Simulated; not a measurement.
# GaGeHS (triplet): from a generated start to a stationary point

Aim: relax a generated start of GaGeHS (triplet) and see which bonds hold.

Program: an electronic-structure code, Gaussian basis. Level of theory: UKS PBE0/def2-TZVP. These are calculated values, not measurements.

**1. The system as given**

4 atoms, charge 0, spin multiplicity 3.

Atoms are counted from 1 here; the program's logs count them from 0.

Bond lengths: Ga1–Ge2 2.556 Å, Ga1–S3 2.769 Å, Ge2–S3 2.377 Å, S3–H4 1.321 Å. Angles: Ge2–Ga1–S3 52.8°, Ga1–Ge2–S3 68.2°, Ga1–S3–Ge2 59.0°, Ga1–S3–H4 155.8°, Ge2–S3–H4 96.9°.

The start was built by rule and, where that kept it together, relaxed with GFN2-xTB. Sticks and bond lists go by distance. No spin-orbit coupling is included. 

**2. The run**

The input, in.yaml:

```yaml
crystal:
  periodic: [false, false, false]
  atoms:
    - {symbol: Ga, position_ang: [-0.951539, -1.084295, -0.010236]}
    - {symbol: Ge, position_ang: [0.102629, 1.244028, 0.013813]}
    - {symbol: S, position_ang: [1.748411, -0.470677, -0.008965]}
    - {symbol: H, position_ang: [2.804093, 0.323749, -0.002215]}
basis:
  gaussian: {orbitals: def2-TZVP}
magnetization: {spin_polarized: true, initial_magnetization: 2}
hamiltonian: {xc: pbe0}
relax: {f_tol: 0.004, max_steps: 80}
```

On the command line:

```
dft run in.yaml --threads 1 --pin off --events-out ev --progress --plain --max-ram 2176MiB
```

What it wrote:

```text
Functional definition: PBE0
  name "PBE0"
  cite "Adamo & Barone, J. Chem. Phys. 110, 6158 (1999) doi:10.1063/1.478522"
  cite "Perdew, Burke & Ernzerhof, Phys. Rev. Lett. 77, 3865 (1996) doi:10.1103/PhysRevLett.77.3865"
  parent pbe
  parameter a = 0.25
  parameter kappa = 0.804
  parameter beta = 0.06672455060314922
  exchange = (1 - a)*pbe_x(kappa = kappa, mu = beta*pi^2/3) + a*exact_x
  correlation = pbe_c(beta = beta)
969 factors; integrals over basis functions are off by at most 3.0e-4 eV
mean field evaluation 1: about -119728.7813 eV, gradient 1.8e1 eV
mean field evaluation 2: about -119727.0990 eV, gradient 2.6e1 eV
mean field evaluation 4: about -119730.1909 eV, gradient 8.9e-1 eV
mean field evaluation 8: about -119730.2308 eV, gradient 5.3e-2 eV
mean field evaluation 16: about -119730.2308 eV, gradient 3.1e-4 eV
mean field -119730.23078391 eV, -4400.0048252433 hartree, gradient 7.6e-5 eV, S^2 2.009465; 0 other end points of the search recorded, 0 dependent functions left out
the calculation of the forces begins
reference -119730.23080820 eV, -4400.0048261360 hartree; 41, 39 occupied and 98, 100 virtual orbitals, 969 factors
relax step   1: F+E_penalty+E_count = -119730.23078391 eV  Δ(F+E_penalty+E_count) = +0.000e0 eV  max|allowed force component| = 4.581e-1 eV/Å  Δτ_max = 0.0000 Å  (34 SCF iters, accepted)
these checks for a lower state are left out or cut short: starts, cluster_reference, orbital_swaps, neighbouring_geometries, increment
969 factors; integrals over basis functions are off by at most 2.9e-4 eV
mean field -119730.26049196 eV, -4400.0059169941 hartree, gradient 1.3e-5 eV, S^2 2.009222; 0 other end points of the search recorded, 0 dependent functions left out
the calculation of the forces begins
reference -119730.26051623 eV, -4400.0059178862 hartree; 41, 39 occupied and 98, 100 virtual orbitals, 969 factors
relax step   2: F+E_penalty+E_count = -119730.26049196 eV  Δ(F+E_penalty+E_count) = -2.971e-2 eV  max|allowed force component| = 1.999e-1 eV/Å  Δτ_max = 0.1109 Å  (39 SCF iters, accepted)
these checks for a lower state are left out or cut short: starts, cluster_reference, orbital_swaps, neighbouring_geometries, increment
969 factors; integrals over basis functions are off by at most 3.1e-4 eV
mean field evaluation 32: about -119730.2791 eV, gradient 1.2e-3 eV
mean field -119730.27909906 eV, -4400.0066007926 hartree, gradient 2.4e-5 eV, S^2 2.008968; 0 other end points of the search recorded, 0 dependent functions left out
the calculation of the forces begins
reference -119730.27912337 eV, -4400.0066016859 hartree; 41, 39 occupied and 98, 100 virtual orbitals, 969 factors
relax step   3: F+E_penalty+E_count = -119730.27909906 eV  Δ(F+E_penalty+E_count) = -1.861e-2 eV  max|allowed force component| = 3.227e-1 eV/Å  Δτ_max = 0.0877 Å  (39 SCF iters, accepted)
these checks for a lower state are left out or cut short: starts, cluster_reference, orbital_swaps, neighbouring_geometries, increment
969 factors; integrals over basis functions are off by at most 3.1e-4 eV
mean field -119730.29929132 eV, -4400.0073428444 hartree, gradient 2.4e-5 eV, S^2 2.008767; 0 other end points of the search recorded, 0 dependent functions left out
the calculation of the forces begins
reference -119730.29931558 eV, -4400.0073437360 hartree; 41, 39 occupied and 98, 100 virtual orbitals, 969 factors
relax step   4: F+E_penalty+E_count = -119730.29929132 eV  Δ(F+E_penalty+E_count) = -2.019e-2 eV  max|allowed force component| = 3.330e-1 eV/Å  Δτ_max = 0.1414 Å  (40 SCF iters, accepted)
these checks for a lower state are left out or cut short: starts, cluster_reference, orbital_swaps, neighbouring_geometries, increment
969 factors; integrals over basis functions are off by at most 3.0e-4 eV
mean field -119730.32160362 eV, -4400.0081628062 hartree, gradient 5.1e-5 eV, S^2 2.008969; 0 other end points of the search recorded, 0 dependent functions left out
the calculation of the forces begins
reference -119730.32162823 eV, -4400.0081637107 hartree; 41, 39 occupied and 98, 100 virtual orbitals, 969 factors
relax step   5: F+E_penalty+E_count = -119730.32160362 eV  Δ(F+E_penalty+E_count) = -2.231e-2 eV  max|allowed force component| = 2.099e-1 eV/Å  Δτ_max = 0.1947 Å  (41 SCF iters, accepted)
these checks for a lower state are left out or cut short: starts, cluster_reference, orbital_swaps, neighbouring_geometries, increment
969 factors; integrals over basis functions are off by at most 3.1e-4 eV
mean field -119730.32240549 eV, -4400.0081922744 hartree, gradient 1.5e-5 eV, S^2 2.009243; 0 other end points of the search recorded, 0 dependent functions left out
the calculation of the forces begins
reference -119730.32243020 eV, -4400.0081931824 hartree; 41, 39 occupied and 98, 100 virtual orbitals, 969 factors
relax step   6: F+E_penalty+E_count = -119730.32240549 eV  Δ(F+E_penalty+E_count) = -8.019e-4 eV  max|allowed force component| = 1.929e-1 eV/Å  Δτ_max = 0.0982 Å  (42 SCF iters, accepted)
these checks for a lower state are left out or cut short: starts, cluster_reference, orbital_swaps, neighbouring_geometries, increment
969 factors; integrals over basis functions are off by at most 3.3e-4 eV
mean field evaluation 64: about -119730.2885 eV, gradient 1.1e0 eV
mean field -119730.32841223 eV, -4400.0084130182 hartree, gradient 2.3e-5 eV, S^2 2.009234; 0 other end points of the search recorded, 0 dependent functions left out
the calculation of the forces begins
reference -119730.32843688 eV, -4400.0084139240 hartree; 41, 39 occupied and 98, 100 virtual orbitals, 969 factors
relax step   7: F+E_penalty+E_count = -119730.32841223 eV  Δ(F+E_penalty+E_count) = -6.007e-3 eV  max|allowed force component| = 9.027e-2 eV/Å  Δτ_max = 0.0437 Å  (41 SCF iters, accepted)
these checks for a lower state are left out or cut short: starts, cluster_reference, orbital_swaps, neighbouring_geometries, increment
969 factors; integrals over basis functions are off by at most 3.4e-4 eV
mean field -119730.32917834 eV, -4400.0084411721 hartree, gradient 2.3e-5 eV, S^2 2.009189; 0 other end points of the search recorded, 0 dependent functions left out
the calculation of the forces begins
reference -119730.32920296 eV, -4400.0084420769 hartree; 41, 39 occupied and 98, 100 virtual orbitals, 969 factors
relax step   8: F+E_penalty+E_count = -119730.32917834 eV  Δ(F+E_penalty+E_count) = -7.661e-4 eV  max|allowed force component| = 1.886e-2 eV/Å  Δτ_max = 0.0162 Å  (36 SCF iters, accepted)
these checks for a lower state are left out or cut short: starts, cluster_reference, orbital_swaps, neighbouring_geometries, increment
969 factors; integrals over basis functions are off by at most 3.4e-4 eV
mean field -119730.32919723 eV, -4400.0084418664 hartree, gradient 2.0e-5 eV, S^2 2.009211; 0 other end points of the search recorded, 0 dependent functions left out
the calculation of the forces begins
reference -119730.32922186 eV, -4400.0084427714 hartree; 41, 39 occupied and 98, 100 virtual orbitals, 969 factors
relax step   9: F+E_penalty+E_count = -119730.32919723 eV  Δ(F+E_penalty+E_count) = -1.889e-5 eV  max|allowed force component| = 7.006e-3 eV/Å  Δτ_max = 0.0057 Å  (35 SCF iters, accepted)
these checks for a lower state are left out or cut short: starts, cluster_reference, orbital_swaps, neighbouring_geometries, increment
969 factors; integrals over basis functions are off by at most 3.4e-4 eV
mean field -119730.32919911 eV, -4400.0084419353 hartree, gradient 3.0e-5 eV, S^2 2.009209; 0 other end points of the search recorded, 0 dependent functions left out
the calculation of the forces begins
reference -119730.32922373 eV, -4400.0084428403 hartree; 41, 39 occupied and 98, 100 virtual orbitals, 969 factors
relax step  10: F+E_penalty+E_count = -119730.32919911 eV  Δ(F+E_penalty+E_count) = -1.874e-6 eV  max|allowed force component| = 5.318e-4 eV/Å  Δτ_max = 0.0005 Å  (28 SCF iters, accepted)
969 factors; integrals over basis functions are off by at most 3.4e-4 eV
mean field evaluation 96: about -119730.2906 eV, gradient 1.3e0 eV
mean field -119730.32919911 eV, -4400.0084419353 hartree, gradient 3.0e-5 eV, S^2 2.009209; 3 other end points of the search recorded, 0 dependent functions left out
the calculation of the forces begins
reference -119730.32922373 eV, -4400.0084428403 hartree; 41, 39 occupied and 98, 100 virtual orbitals, 969 factors
Total energy: -119730.32922373 eV, -4400.0084428403 hartree
Atom 0 at    -1.501751    -0.990277    -0.008025 Å, force    -0.000034    -0.000076    -0.000001 eV/Å
Atom 1 at     0.220147     0.864814     0.009291 Å, force    -0.000037     0.000087     0.000001 eV/Å
Atom 2 at     2.069171    -0.452334    -0.009429 Å, force     0.000368     0.000521     0.000005 eV/Å
Atom 3 at     2.916028     0.590601     0.000560 Å, force    -0.000297    -0.000532    -0.000005 eV/Å
Dipole moment:    -0.324850     0.018537     0.000889 e Å
```

It took 1.9 min on 1 thread of Intel Xeon Platinum 8488C, shared host; peak memory 0.45 GiB.

Step by step:

| step | energy from step 1 (eV) | largest force component (eV/Å) |
| --- | --- | --- |
| 1 | 0.0000 | 0.4581 |
| 2 | -0.0297 | 0.1999 |
| 3 | -0.0483 | 0.3227 |
| 4 | -0.0685 | 0.3330 |
| 5 | -0.0908 | 0.2099 |
| 6 | -0.0916 | 0.1929 |
| 7 | -0.0976 | 0.0903 |
| 8 | -0.0984 | 0.0189 |
| 9 | -0.0984 | 0.0070 |
| 10 | -0.0984 | 0.0005 |

Bond lengths before and after, largest changes first:

| bond | before (Å) | after (Å) | change (Å) |
| --- | --- | --- | --- |
| Ge2–S3 | 2.377 | 2.270 | -0.107 |
| Ga1–Ge2 | 2.556 | 2.531 | -0.025 |
| S3–H4 | 1.321 | 1.343 | +0.022 |

Mulliken charges at the end point, from the report:

| atom | value (e) |
| --- | --- |
| Ga1 | 0.24 |
| Ge2 | -0.03 |
| S3 | -0.38 |
| H4 | 0.17 |

At the end: Bond lengths: Ga1–Ge2 2.531 Å, Ge2–S3 2.270 Å, S3–H4 1.343 Å. Angles: Ga1–Ge2–S3 97.4°, Ge2–S3–H4 93.6°.

**3. Summary of results**

```
                  quantity            value
                     steps               10
             energy gained         0.098 eV
shift from the start (rms)          0.405 Å
              total energy  -119730.3292 eV
             dipole moment           1.56 D
                      ⟨S²⟩            2.009
```

By distance, Ga1–S3 opened. Ge2–S3 went from 2.377 to 2.270 Å. No vibrations were run, so this is a stationary point, not a proven minimum, and this spin need not be the ground state's.
